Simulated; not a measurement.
**CH₉InOSi₂: single points with varied inputs**

Aim: run CH₉InOSi₂ under a spread of inputs, and see what each costs and gives.

Program: an electronic-structure code, Gaussian basis. Level of theory: the settings change from run to run. These are calculated values, not measurements.

## 1. The relaxed structure

An earlier PBE0-D4 in a triple-zeta def2 set relaxation fixed the geometry. In takes a core potential in def2 sets; no spin-orbit term is included.

14 atoms, charge 0, spin multiplicity 1.

Atoms are counted from 1 here; the program's logs count them from 0.

Bond lengths: Si1–O2 1.635 Å, Si1–H6 1.479 Å, Si1–H7 1.516 Å, Si1–H8 1.486 Å, O2–C3 1.444 Å, C3–Si4 1.871 Å, C3–In5 2.224 Å, C3–H9 1.098 Å, Si4–H10 1.489 Å, Si4–H11 1.487 Å, Si4–H12 1.492 Å, In5–H13 1.725 Å, In5–H14 1.726 Å. Angles: O2–Si1–H6 109.6°, O2–Si1–H7 106.5°, O2–Si1–H8 113.1°, H6–Si1–H7 110.0°, H6–Si1–H8 111.4°, H7–Si1–H8 106.0°, Si1–O2–C3 115.4°, O2–C3–Si4 109.6°, O2–C3–In5 109.9°, O2–C3–H9 109.8°, Si4–C3–In5 110.8°, Si4–C3–H9 109.0°, In5–C3–H9 107.8°, C3–Si4–H10 113.2°, C3–Si4–H11 110.3°, C3–Si4–H12 106.9°, H10–Si4–H11 108.7°, H10–Si4–H12 109.0° and more.

## 2. PBE-QIDH/def2-TZVPP

This run has multiplicity 3, atoms shaken by 0.08 Å.

Contents of in.yaml:

```yaml
crystal:
  periodic: [false, false, false]
  atoms:
    - {symbol: Si, position_ang: [-1.464866, 1.472411, 0.829437]}
    - {symbol: O, position_ang: [0.092331, 1.181490, 0.673765]}
    - {symbol: C, position_ang: [0.350316, -0.231632, 0.387564]}
    - {symbol: Si, position_ang: [2.216296, -0.471431, -0.153643]}
    - {symbol: In, position_ang: [-0.714643, -1.063075, -1.089276]}
    - {symbol: H, position_ang: [-1.729339, 2.922283, 0.818355]}
    - {symbol: H, position_ang: [-2.200026, 0.698061, -0.225194]}
    - {symbol: H, position_ang: [-1.887128, 0.928842, 2.043381]}
    - {symbol: H, position_ang: [0.318653, -0.789145, 1.227889]}
    - {symbol: H, position_ang: [3.310646, 0.126040, 0.904251]}
    - {symbol: H, position_ang: [2.539162, 0.255872, -1.286655]}
    - {symbol: H, position_ang: [2.388886, -2.028393, -0.377684]}
    - {symbol: H, position_ang: [-0.824539, -0.428081, -2.772977]}
    - {symbol: H, position_ang: [-1.605292, -2.734407, -0.801795]}
basis:
  gaussian: {orbitals: def2-TZVPP}
magnetization: {spin_polarized: true, initial_magnetization: 2}
hamiltonian: {xc: {name: PBE-QIDH}}
output: {forces: true}
```

Run with:

```
> dft run in.yaml --threads 2 --pin off --events-out ev --progress --plain --max-ram 32768MiB --backend cuda --devices 0, --max-vram 18GiB
```

What it wrote, shortened:

```text
Functional definition: PBE-QIDH
  name "PBE-QIDH"
  cite "Brémond, Sancho-García, Pérez-Jiménez & Adamo, J. Chem. Phys. 141, 031101 (2014) doi:10.1063/1.4890314"
  cite "Perdew, Burke & Ernzerhof, Phys. Rev. Lett. 77, 3865 (1996) doi:10.1103/PhysRevLett.77.3865"
[...]
2027 factors; integrals over basis functions are off by at most 1.2e-3 eV
[...]
mean field -24124.43728133 eV, -886.5567179579 hartree, gradient 6.2e-6 eV, S^2 2.025020; 6 other end points of the search recorded, 0 dependent functions left out
16 core orbitals not correlated: weight in the atoms' cores, before any rotation towards them, 1.000 or more for the frozen orbitals, at most 0.000 for the correlated occupied ones
reference -24124.43730569 eV, -886.5567188530 hartree; 21, 19 occupied and 285, 287 virtual orbitals, 2027 factors
second order -30.03369173 eV of doubles, -0.00000000 eV of singles
[...]
Total energy: -24134.44853626 eV, -886.9246247909 hartree
Atom 0 at    -1.464866     1.472411     0.829437 Å, force    -2.454428     1.286892    -0.695798 eV/Å
Atom 1 at     0.092331     1.181490     0.673765 Å, force     2.174331    -2.396564    -1.133249 eV/Å
Atom 2 at     0.350316    -0.231632     0.387564 Å, force     3.213088     3.936145     0.643069 eV/Å
Atom 3 at     2.216296    -0.471431    -0.153643 Å, force     0.679531    -1.788442     1.870647 eV/Å
Atom 4 at    -0.714643    -1.063075    -1.089276 Å, force    -1.307979    -1.246646    -4.569279 eV/Å
Atom 5 at    -1.729339     2.922283     0.818355 Å, force     0.183971     0.008200    -0.133043 eV/Å
Atom 6 at    -2.200026     0.698061    -0.225194 Å, force    -0.002218     0.506223     0.083748 eV/Å
Atom 7 at    -1.887128     0.928842     2.043381 Å, force    -0.648360    -0.697350     1.667151 eV/Å
Atom 8 at     0.318653    -0.789145     1.227889 Å, force    -0.572647    -1.713208     3.099343 eV/Å
Atom 9 at     3.310646     0.126040     0.904251 Å, force    -1.570699    -0.780742    -0.827568 eV/Å
Atom 10 at     2.539162     0.255872    -1.286655 Å, force     0.165841     0.926822    -1.864465 eV/Å
Atom 11 at     2.388886    -2.028393    -0.377684 Å, force    -0.062860     1.677422     0.463071 eV/Å
Atom 12 at    -0.824539    -0.428081    -2.772977 Å, force    -0.134814    -0.502063     1.001808 eV/Å
Atom 13 at    -1.605292    -2.734407    -0.801795 Å, force     0.337244     0.783311     0.394564 eV/Å
Dipole moment:    -0.059593    -0.088211     0.423710 e Å
```

It took 14 s on 1 × H100 (card shared with other runs) with 2 threads of AMD EPYC 7R13, shared host; peak host memory 2.1 GiB.

Largest force 5.122 eV/Å, dipole 2.10 D, ⟨S²⟩ 2.025.

## 3. r2SCAN50/def2-SVPD

This run has D3(BJ) with three-body dispersion.

Contents of in.yaml:

```yaml
crystal:
  periodic: [false, false, false]
  atoms:
    - {symbol: Si, position_ang: [-1.492944, 1.451346, 0.818964]}
    - {symbol: O, position_ang: [0.090864, 1.127245, 0.576754]}
    - {symbol: C, position_ang: [0.415823, -0.265635, 0.380687]}
    - {symbol: Si, position_ang: [2.214426, -0.427241, -0.109868]}
    - {symbol: In, position_ang: [-0.910439, -1.139668, -1.176473]}
    - {symbol: H, position_ang: [-1.736420, 2.898717, 0.637169]}
    - {symbol: H, position_ang: [-2.257897, 0.660735, -0.224103]}
    - {symbol: H, position_ang: [-1.990235, 0.978893, 2.137100]}
    - {symbol: H, position_ang: [0.248888, -0.821452, 1.313245]}
    - {symbol: H, position_ang: [3.152649, 0.094295, 0.921873]}
    - {symbol: H, position_ang: [2.466637, 0.286314, -1.389389]}
    - {symbol: H, position_ang: [2.479060, -1.881586, -0.315365]}
    - {symbol: H, position_ang: [-0.888959, -0.375530, -2.722830]}
    - {symbol: H, position_ang: [-1.791446, -2.586453, -0.847765]}
basis:
  gaussian: {orbitals: def2-SVPD}
hamiltonian: {xc: {name: r2SCAN50}, dispersion: d3bjatm}
output: {forces: true}
```

Run with:

```
> dft run in.yaml --threads 2 --pin off --events-out ev --progress --plain --max-ram 32768MiB --backend cpu
```

What it wrote, shortened:

```text
Functional definition: r2SCAN50
  name "r2SCAN50"
  cite "Bursch, Neugebauer, Ehlert & Grimme, J. Chem. Phys. 156, 134105 (2022) doi:10.1063/5.0086040"
  cite "Furness, Kaplan, Ning, Perdew & Sun, J. Phys. Chem. Lett. 11, 8208 (2020) doi:10.1021/acs.jpclett.0c02405"
  cite "Furness, Kaplan, Ning, Perdew & Sun, J. Phys. Chem. Lett. 11, 9248 (2020) doi:10.1021/acs.jpclett.0c03077"
  parent r2scan
[...]
2021 factors; integrals over basis functions are off by at most 1.1e-3 eV
[...]
mean field -24147.56175510 eV, -887.4065266948 hartree, gradient 3.0e-5 eV, S^2 0.000000; 0 other end points of the search recorded, 0 dependent functions left out
[...]
reference -24147.56176730 eV, -887.4065271432 hartree; 36, 36 occupied and 159, 159 virtual orbitals, 2021 factors
Total energy: -24147.70774628 eV, -887.4118917717 hartree
[...]
Atom 4 at    -0.910439    -1.139668    -1.176473 Å, force     0.020124     0.034671    -0.005275 eV/Å
Atom 5 at    -1.736420     2.898717     0.637169 Å, force     0.002127    -0.113923     0.011362 eV/Å
Atom 6 at    -2.257897     0.660735    -0.224103 Å, force     0.078875     0.054080     0.073386 eV/Å
Atom 7 at    -1.990235     0.978893     2.137100 Å, force     0.063430     0.024017    -0.100703 eV/Å
Atom 8 at     0.248888    -0.821452     1.313245 Å, force     0.025803     0.062001    -0.019808 eV/Å
Atom 9 at     3.152649     0.094295     0.921873 Å, force    -0.068681    -0.038182    -0.063675 eV/Å
Atom 10 at     2.466637     0.286314    -1.389389 Å, force    -0.019043    -0.046400     0.069704 eV/Å
Atom 11 at     2.479060    -1.881586    -0.315365 Å, force    -0.013284     0.077152     0.008185 eV/Å
Atom 12 at    -0.888959    -0.375530    -2.722830 Å, force    -0.003929    -0.054244     0.099696 eV/Å
Atom 13 at    -1.791446    -2.586453    -0.847765 Å, force     0.057175     0.102566    -0.017039 eV/Å
Dipole moment:    -0.222765    -0.009816     0.177148 e Å
```

Wall time 13 s (2 threads of AMD EPYC 7R13, shared host); peak memory 0.76 GiB.

Largest force 0.780 eV/Å, dipole 1.37 D.

## 4. PBE0/def2-TZVPD

Edit in.yaml of step 3 so:

```diff
@@ -18,4 +18,4 @@
 basis:
-  gaussian: {orbitals: def2-SVPD}
-hamiltonian: {xc: {name: r2SCAN50}, dispersion: d3bjatm}
+  gaussian: {orbitals: def2-TZVPD}
+hamiltonian: {xc: {name: PBE0}}
 output: {forces: true}
```

Run with:

```
> dft run in.yaml --threads 2 --pin off --events-out ev --progress --plain --max-ram 32768MiB --backend cuda --devices 0, --max-vram 18GiB
```

What it wrote, shortened:

```text
Functional definition: PBE0
  name "PBE0"
  cite "Adamo & Barone, J. Chem. Phys. 110, 6158 (1999) doi:10.1063/1.478522"
  cite "Perdew, Burke & Ernzerhof, Phys. Rev. Lett. 77, 3865 (1996) doi:10.1103/PhysRevLett.77.3865"
  parent pbe
[...]
1922 factors; their error is unknown
[...]
mean field -24150.59815325 eV, -887.5181122685 hartree, gradient 5.8e-5 eV, S^2 0.000000; 0 other end points of the search recorded, 0 dependent functions left out
[...]
reference -24150.59820967 eV, -887.5181143421 hartree; 36, 36 occupied and 264, 264 virtual orbitals, 1922 factors
Total energy: -24150.59820967 eV, -887.5181143421 hartree
Atom 0 at    -1.492944     1.451346     0.818964 Å, force    -0.033247     0.011444     0.004242 eV/Å
Atom 1 at     0.090864     1.127245     0.576754 Å, force     0.010250     0.000726     0.008136 eV/Å
[...]
Atom 4 at    -0.910439    -1.139668    -1.176473 Å, force    -0.005503    -0.010805    -0.006620 eV/Å
Atom 5 at    -1.736420     2.898717     0.637169 Å, force    -0.000455     0.004015     0.001110 eV/Å
Atom 6 at    -2.257897     0.660735    -0.224103 Å, force    -0.002627     0.004262    -0.000001 eV/Å
Atom 7 at    -1.990235     0.978893     2.137100 Å, force     0.000053     0.002238     0.006041 eV/Å
Atom 8 at     0.248888    -0.821452     1.313245 Å, force     0.001815    -0.000344     0.001760 eV/Å
Atom 9 at     3.152649     0.094295     0.921873 Å, force     0.005994    -0.000381     0.002513 eV/Å
Atom 10 at     2.466637     0.286314    -1.389389 Å, force     0.005893     0.000254    -0.004079 eV/Å
Atom 11 at     2.479060    -1.881586    -0.315365 Å, force     0.003997    -0.003489    -0.000465 eV/Å
Atom 12 at    -0.888959    -0.375530    -2.722830 Å, force    -0.001545     0.001062    -0.011904 eV/Å
Atom 13 at    -1.791446    -2.586453    -0.847765 Å, force    -0.004999    -0.008584    -0.000346 eV/Å
Dipole moment:    -0.201334     0.008395     0.181738 e Å
```

Wall time 5.5 s (1 × H100 (card shared with other runs) with 2 threads of AMD EPYC 7R13, shared host); peak host memory 0.93 GiB.

Largest force 0.035 eV/Å, dipole 1.30 D.

## 5. PBE0-DH/def2-SVP

Options: charge +1, multiplicity 2.

Edit in.yaml of step 4 so:

```diff
@@ -18,4 +18,6 @@
 basis:
-  gaussian: {orbitals: def2-TZVPD}
-hamiltonian: {xc: {name: PBE0}}
+  gaussian: {orbitals: def2-SVP}
+total_charge: 1
+magnetization: {spin_polarized: true, initial_magnetization: 1}
+hamiltonian: {xc: {name: PBE0-DH}}
 output: {forces: true}
```

Run with:

```
> dft run in.yaml --threads 2 --pin off --events-out ev --progress --plain --max-ram 32768MiB --backend cpu
```

What it wrote, shortened:

```text
Functional definition: PBE0-DH
  name "PBE0-DH"
  cite "Brémond & Adamo, J. Chem. Phys. 135, 024106 (2011) doi:10.1063/1.3604569"
  cite "Perdew, Burke & Ernzerhof, Phys. Rev. Lett. 77, 3865 (1996) doi:10.1103/PhysRevLett.77.3865"
[...]
1406 factors; integrals over basis functions are off by at most 1.3e-3 eV
[...]
mean field -24125.31351037 eV, -886.5889187812 hartree, gradient 5.5e-6 eV, S^2 0.759107; 4 other end points of the search recorded, 0 dependent functions left out
16 core orbitals not correlated: weight in the atoms' cores, before any rotation towards them, 1.000 or more for the frozen orbitals, at most 0.000 for the correlated occupied ones
reference -24125.31353719 eV, -886.5889197670 hartree; 20, 19 occupied and 99, 100 virtual orbitals, 1406 factors
second order -20.96920748 eV of doubles, -0.00000000 eV of singles
[...]
Atom 4 at    -0.910439    -1.139668    -1.176473 Å, force    -1.466334    -0.680615    -1.907257 eV/Å
Atom 5 at    -1.736420     2.898717     0.637169 Å, force     0.139346    -0.161889    -0.118886 eV/Å
Atom 6 at    -2.257897     0.660735    -0.224103 Å, force     0.303370    -0.130815    -0.094293 eV/Å
Atom 7 at    -1.990235     0.978893     2.137100 Å, force     0.239252    -0.118698    -0.108007 eV/Å
Atom 8 at     0.248888    -0.821452     1.313245 Å, force    -0.812897    -0.296667     0.002640 eV/Å
Atom 9 at     3.152649     0.094295     0.921873 Å, force    -0.473741     0.054862     0.241416 eV/Å
Atom 10 at     2.466637     0.286314    -1.389389 Å, force    -0.208080    -0.002343     0.091933 eV/Å
Atom 11 at     2.479060    -1.881586    -0.315365 Å, force    -0.241773     0.080474     0.076038 eV/Å
Atom 12 at    -0.888959    -0.375530    -2.722830 Å, force     0.347719     0.242350     0.367829 eV/Å
Atom 13 at    -1.791446    -2.586453    -0.847765 Å, force     0.337769     0.166423     0.550570 eV/Å
Dipole moment:     0.023246     0.024546     0.380213 e Å
```

Wall time 29 s (2 threads of AMD EPYC 7R13, shared host); peak memory 0.91 GiB.

Largest force 4.740 eV/Å, ⟨S²⟩ 0.759.

## 6. wB97/def2-SVP

This run has atoms shaken by 0.03 Å, high accuracy.

Contents of in.yaml:

```yaml
crystal:
  periodic: [false, false, false]
  atoms:
    - {symbol: Si, position_ang: [-1.439442, 1.399031, 0.794337]}
    - {symbol: O, position_ang: [0.145125, 1.149034, 0.591050]}
    - {symbol: C, position_ang: [0.378326, -0.255223, 0.434826]}
    - {symbol: Si, position_ang: [2.237177, -0.463025, -0.087605]}
    - {symbol: In, position_ang: [-0.882402, -1.093663, -1.183912]}
    - {symbol: H, position_ang: [-1.765280, 2.841893, 0.585634]}
    - {symbol: H, position_ang: [-2.286596, 0.644093, -0.261499]}
    - {symbol: H, position_ang: [-1.942977, 0.967707, 2.157991]}
    - {symbol: H, position_ang: [0.287340, -0.808113, 1.280304]}
    - {symbol: H, position_ang: [3.175276, 0.107096, 0.884680]}
    - {symbol: H, position_ang: [2.449589, 0.286118, -1.379955]}
    - {symbol: H, position_ang: [2.517567, -1.872334, -0.304432]}
    - {symbol: H, position_ang: [-0.925075, -0.436897, -2.722027]}
    - {symbol: H, position_ang: [-1.821828, -2.582634, -0.842813]}
basis:
  gaussian: {orbitals: def2-SVP}
hamiltonian: {xc: {name: wB97}}
accuracy: high
output: {forces: true}
```

Launched as before.

What it wrote, shortened:

```text
Functional definition: wB97
  name "wB97"
  cite "Chai & Head-Gordon, J. Chem. Phys. 128, 084106 (2008) doi:10.1063/1.2834918"
  cite "Becke, J. Chem. Phys. 107, 8554 (1997) doi:10.1063/1.475007"
[...]
  # The coefficients of nought are those of the uniform gas.
[...]
      + integral(e_c_pw_opposite_spin*poly(b97_u_opposite, 1, cos1, cos2, cos3, cos4))
3242 factors; integrals over basis functions are off by at most 1.2e-8 eV
823 factors; integrals over basis functions are off by at most 2.3e-9 eV
[...]
mean field -24150.77194521 eV, -887.5244990054 hartree, gradient 2.1e-8 eV, S^2 0.000000; 0 other end points of the search recorded, 0 dependent functions left out
[...]
reference -24150.77194376 eV, -887.5244989522 hartree; 36, 36 occupied and 99, 99 virtual orbitals, 3242 factors
Total energy: -24150.77194376 eV, -887.5244989522 hartree
[...]
Atom 4 at    -0.882402    -1.093663    -1.183912 Å, force    -0.563958    -1.000012     0.732613 eV/Å
Atom 5 at    -1.765280     2.841893     0.585634 Å, force     0.089947    -0.093275     0.049778 eV/Å
Atom 6 at    -2.286596     0.644093    -0.261499 Å, force     0.478203     0.053840     0.286068 eV/Å
Atom 7 at    -1.942977     0.967707     2.157991 Å, force     0.158861    -0.037142    -0.446428 eV/Å
Atom 8 at     0.287340    -0.808113     1.280304 Å, force    -0.743693    -1.798392     3.627838 eV/Å
Atom 9 at     3.175276     0.107096     0.884680 Å, force     0.278103     0.118129     0.458539 eV/Å
Atom 10 at     2.449589     0.286118    -1.379955 Å, force    -0.027039    -0.188885     0.155196 eV/Å
Atom 11 at     2.517567    -1.872334    -0.304432 Å, force     0.165667    -0.864073    -0.094956 eV/Å
Atom 12 at    -0.925075    -0.436897    -2.722027 Å, force     0.099620     0.324029    -0.550023 eV/Å
Atom 13 at    -1.821828    -2.582634    -0.842813 Å, force     0.408387     0.558923    -0.095719 eV/Å
Dipole moment:    -0.087718    -0.032470     0.145789 e Å
```

Wall time 31 s (2 threads of AMD EPYC 7R13, shared host); peak memory 1.1 GiB.

Largest force 5.008 eV/Å, dipole 0.83 D.

## 7. B97M-V/def2-SVP

Set apart from the defaults: charge +1, multiplicity 2, restricted open-shell orbitals.

Contents of in.yaml:

```yaml
crystal:
  periodic: [false, false, false]
  atoms:
    - {symbol: Si, position_ang: [-1.492944, 1.451346, 0.818964]}
    - {symbol: O, position_ang: [0.090864, 1.127245, 0.576754]}
    - {symbol: C, position_ang: [0.415823, -0.265635, 0.380687]}
    - {symbol: Si, position_ang: [2.214426, -0.427241, -0.109868]}
    - {symbol: In, position_ang: [-0.910439, -1.139668, -1.176473]}
    - {symbol: H, position_ang: [-1.736420, 2.898717, 0.637169]}
    - {symbol: H, position_ang: [-2.257897, 0.660735, -0.224103]}
    - {symbol: H, position_ang: [-1.990235, 0.978893, 2.137100]}
    - {symbol: H, position_ang: [0.248888, -0.821452, 1.313245]}
    - {symbol: H, position_ang: [3.152649, 0.094295, 0.921873]}
    - {symbol: H, position_ang: [2.466637, 0.286314, -1.389389]}
    - {symbol: H, position_ang: [2.479060, -1.881586, -0.315365]}
    - {symbol: H, position_ang: [-0.888959, -0.375530, -2.722830]}
    - {symbol: H, position_ang: [-1.791446, -2.586453, -0.847765]}
basis:
  gaussian: {orbitals: def2-SVP}
total_charge: 1
magnetization: {spin_polarized: false, initial_magnetization: 1}
hamiltonian: {xc: {name: B97M-V}}
output: {forces: true}
```

Same command.

What it wrote, shortened:

```text
Functional definition: B97M-V
  name "B97M-V"
  cite "Mardirossian & Head-Gordon, J. Chem. Phys. 142, 074111 (2015) doi:10.1063/1.4907719"
  cite "Becke, J. Chem. Phys. 107, 8554 (1997) doi:10.1063/1.475007"
  cite "Vydrov & Van Voorhis, J. Chem. Phys. 133, 244103 (2010) doi:10.1063/1.3521275"
  # Of w^i u^j: cxij and so on, Table III.
[...]
  gx(w, u) = cx00 + cx01*u + cx02*u^2 + (cx10 + cx11*u)*w
  gss(w, u) = css00 + css02*u^2 + css10*w + (css32*w^3 + css42*w^4)*u^2
  gos(w, u) = cos00 + cos01*u + cos03*u^3 + cos10*w + cos32*w^3*u^2
[...]
      + integral(e_c_pw_mod_opposite_spin*gos(b97_w_opposite, b97_u_opposite)) + vv10(b, c)
1531 factors; their error is unknown
[...]
mean field -24137.87061198 eV, -887.0503837538 hartree, gradient 6.5e-5 eV, S^2 0.750000; 6 other end points of the search recorded, 0 dependent functions left out
[...]
Atom 4 at    -0.910439    -1.139668    -1.176473 Å, force    -1.282049    -0.591328    -1.601433 eV/Å
Atom 5 at    -1.736420     2.898717     0.637169 Å, force     0.125017    -0.105678    -0.119951 eV/Å
Atom 6 at    -2.257897     0.660735    -0.224103 Å, force     0.260241    -0.213978    -0.175583 eV/Å
Atom 7 at    -1.990235     0.978893     2.137100 Å, force     0.188923    -0.143967    -0.030512 eV/Å
Atom 8 at     0.248888    -0.821452     1.313245 Å, force    -0.790859    -0.287451     0.005893 eV/Å
Atom 9 at     3.152649     0.094295     0.921873 Å, force    -0.321130     0.114098     0.306730 eV/Å
Atom 10 at     2.466637     0.286314    -1.389389 Å, force    -0.147194     0.043386     0.035362 eV/Å
Atom 11 at     2.479060    -1.881586    -0.315365 Å, force    -0.206838     0.012929     0.057629 eV/Å
Atom 12 at    -0.888959    -0.375530    -2.722830 Å, force     0.335715     0.360096     0.072580 eV/Å
Atom 13 at    -1.791446    -2.586453    -0.847765 Å, force     0.154524    -0.106149     0.559506 eV/Å
Dipole moment:     0.043011     0.071821     0.401458 e Å
```

It took 34 s on 2 threads of AMD EPYC 7R13, shared host; peak memory 0.55 GiB.

Largest force 4.090 eV/Å.

[end of part 1 of 2]
